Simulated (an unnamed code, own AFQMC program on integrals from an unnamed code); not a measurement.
# SiGe₃H₁₀+ (doublet): AFQMC on the coupled-cluster ladder as a vertical ion, def2-TZVP, part 2 of 2

unnamed code, Gaussian basis, and an in-house AFQMC program on its integrals; all values are calculated; def2-TZVP, frozen cores. The steps go on from the part before.

## Step 10: B2PLYP (unrestricted)

Contents of in.yaml:

```yaml
crystal:
  periodic: [false, false, false]
  atoms:
    - {symbol: Si, position_ang: [1.109325, 1.977409, -1.075343]}
    - {symbol: Ge, position_ang: [0.057932, -0.085590, -1.648061]}
    - {symbol: Ge, position_ang: [-1.375886, -0.860017, 0.156919]}
    - {symbol: Ge, position_ang: [-0.110041, -1.256417, 2.189409]}
    - {symbol: H, position_ang: [1.989176, 2.455966, -2.185206]}
    - {symbol: H, position_ang: [0.068614, 3.015164, -0.800838]}
    - {symbol: H, position_ang: [1.940030, 1.795005, 0.154691]}
    - {symbol: H, position_ang: [1.132921, -1.155772, -1.930503]}
    - {symbol: H, position_ang: [-0.778157, 0.090999, -2.933136]}
    - {symbol: H, position_ang: [-2.094549, -2.158904, -0.264679]}
    - {symbol: H, position_ang: [-2.456487, 0.207320, 0.432561]}
    - {symbol: H, position_ang: [0.968650, -2.326987, 1.942075]}
    - {symbol: H, position_ang: [0.584178, 0.041825, 2.641003]}
    - {symbol: H, position_ang: [-1.035715, -1.740012, 3.321098]}
basis:
  gaussian: {orbitals: def2-TZVP}
total_charge: 1
magnetization: {spin_polarized: true, initial_magnetization: 1}
hamiltonian: {xc: {name: B2PLYP}}
correlation: {electrons: outside_noble_gas}
```

On the command line:

```bash
> dft run in.yaml --threads 2 --pin off --events-out ev --progress --plain --max-ram 11520MiB --backend cpu
```

The program printed:

```text
Functional definition: B2PLYP
  name "B2PLYP"
  cite "Grimme, J. Chem. Phys. 124, 034108 (2006) doi:10.1063/1.2148954"
  cite "Becke, Phys. Rev. A 38, 3098 (1988) doi:10.1103/PhysRevA.38.3098"
  cite "Lee, Yang & Parr, Phys. Rev. B 37, 785 (1988) doi:10.1103/PhysRevB.37.785"
  parameter a = 0.53
  parameter c = 0.27
  exchange = (1 - a)*b88_x + a*exact_x
  correlation = (1 - c)*lyp_c + c*(mp2_os + mp2_ss)
1691 factors; integrals over basis functions are off by at most 9.2e-4 eV
mean field evaluation 1: about -177543.6780 eV, gradient 1.4e1 eV
mean field evaluation 2: about -177543.7502 eV, gradient 1.4e1 eV
mean field evaluation 4: about -177544.6380 eV, gradient 2.0e0 eV
mean field evaluation 8: about -177544.6636 eV, gradient 2.6e-1 eV
mean field evaluation 16: about -177544.6700 eV, gradient 3.5e-2 eV
mean field evaluation 32: about -177544.6702 eV, gradient 2.9e-5 eV
mean field -177544.67019235 eV, -6524.6462854690 hartree, gradient 4.9e-6 eV, S^2 0.762928; 4 other end points of the search recorded, 0 dependent functions left out
47 core orbitals not correlated: weight in the atoms' cores, before any rotation towards them, 0.999 or more for the frozen orbitals, at most 0.000 for the correlated occupied ones
reference -177544.67042607 eV, -6524.6462940582 hartree; 13, 12 occupied and 181, 182 virtual orbitals, 1691 factors
second order -15.19957693 eV of doubles, -0.00000000 eV of singles
Total energy: -177548.77431184 eV, -6524.7971090785 hartree
```

It took 42 s on 2 threads of AMD EPYC 7R13 (Zen 3), shared host; peak memory 6.9 GiB.

From the report: ⟨S²⟩ of the determinant 0.763 (pure doublet: 0.75).

## Step 11: Phaseless AFQMC, CISD trial on UHF

It reads the integrals that the CCSD(T) run on this determinant wrote.

On the command line:

```bash
> afqmc ham --method phaseless --trial cisd --walkers 300 --populations 10 --least-time 60 --time-step 0.005 --steps-per-block 50 --equilibration-blocks 28 --max-blocks 4000 --target-error 0.0003 --factor-cut 1e-05 --start spin_pure --seed 8846 --release-times 0.21,0.42,0.63,0.9 --release-step 0.03 --release-every 5 --taylor-order 6
```

The program printed:

```text
orbitals 194  electrons 13 12  factors 1533 of 1691
reference energy -6520.54874282 Eh
CCSD correlation -0.53302702 Eh in 20 cycles, weight of the determinant in the CISD state 0.7470
energy of the start -6521.079046 Eh
 block  time / (1/Eh)  mean weight  energy / Eh
     1     0.250  0.9992  -6521.055951
     2     0.500  0.9992  -6521.060601
     3     0.750  0.9977  -6521.070239
     4     1.000  0.9986  -6521.077041
     5     1.250  0.9996  -6521.083839
     6     1.500  0.9994  -6521.087669
     7     1.750  1.0015  -6521.090462
     8     2.000  0.9988  -6521.093330
     9     2.250  0.9999  -6521.096109
    10     2.500  0.9993  -6521.094653
    13     3.250  0.9991  -6521.104005
    17     4.250  1.0000  -6521.105386
    21     5.250  1.0011  -6521.098594
    25     6.250  1.0000  -6521.099335
    29     7.250  0.9999  -6521.097703
    33     8.250  0.9997  -6521.099837
    37     9.250  1.0004  -6521.100854
    41    10.250  1.0014  -6521.107357
    45    11.250  1.0000  -6521.104822
    49    12.250  1.0006  -6521.104769
    53    13.250  1.0004  -6521.102349
    57    14.250  0.9999  -6521.098387
    61    15.250  1.0004  -6521.094438
    65    16.250  1.0003  -6521.105099
    69    17.250  0.9995  -6521.105206
    73    18.250  1.0025  -6521.100319
    77    19.250  0.9997  -6521.103288
    81    20.250  0.9973  -6521.101228
    85    21.250  1.0009  -6521.105274
    89    22.250  1.0003  -6521.096922
    93    23.250  0.9997  -6521.101260
    97    24.250  1.0002  -6521.104254
   101    25.250  1.0008  -6521.108663
   105    26.250  0.9988  -6521.106760
   109    27.250  1.0001  -6521.098162
   113    28.250  1.0000  -6521.106510
   117    29.250  1.0010  -6521.099994
   121    30.250  1.0006  -6521.103919
   125    31.250  1.0019  -6521.103957
   129    32.250  1.0009  -6521.099572
   133    33.250  1.0001  -6521.107346
   137    34.250  1.0006  -6521.098956
   141    35.250  0.9995  -6521.101786
   145    36.250  0.9996  -6521.096909
   149    37.250  0.9989  -6521.102011
   153    38.250  1.0021  -6521.099234
   157    39.250  1.0009  -6521.103669
   161    40.250  0.9996  -6521.101863
   165    41.250  1.0003  -6521.100176
   169    42.250  1.0020  -6521.099602
   173    43.250  1.0012  -6521.099714
   177    44.250  1.0002  -6521.102980
error from the spread of 10 populations
released: time / (1/Eh)  energy / Eh  error  mean overlap
  0.21  -6521.102922  0.000815  0.9949
  0.42  -6521.103605  0.000615  0.9754
  0.63  -6521.104757  0.000887  0.9550
  0.90  -6521.105055  0.001049  0.9459
energy -6521.102053 +/- 0.000556 Eh
```

Energy -177448.2267 ± 0.0151 eV. Caveats: constraint bias not in the error; error above the target.

## Step 12: AFQMC on the ladder

On the UHF determinant, counted from CCSD(T) (a yardstick, not exact):

```csv
level,energy (eV),from CCSD(T) (kcal/mol),statistical error (kcal/mol)
HF,-177433.1704,+345.93,
MP2,-177445.2057,+68.39,
CCSD,-177447.6748,+11.46,
CCSD(T),-177448.1715,0.00,
"Phaseless AFQMC, CISD trial, step 0.005, 300 walkers",-177448.2267,-1.27,0.35
```

The functionals' totals stand on their own zeros and serve differences with other points: PBE -177556.332 eV; r2SCAN -177585.147 eV; PBE0 -177561.717 eV; B3LYP -177591.321 eV; wB97M-V -177575.350 eV; B2PLYP -177548.774 eV.

## Step 13: Outcome

This closing draws on all 2 parts.

| quantity | value |
| --- | --- |
| Phaseless AFQMC, CISD trial on UHF from CCSD(T) | -1.27 ± 0.35 kcal/mol |

In words: On UHF the phaseless walk with the CISD trial lies -1.27 kcal/mol from CCSD(T), 4 times its error bar. Error bars are statistical and leave out the constraint, the time step and what remains of the start.
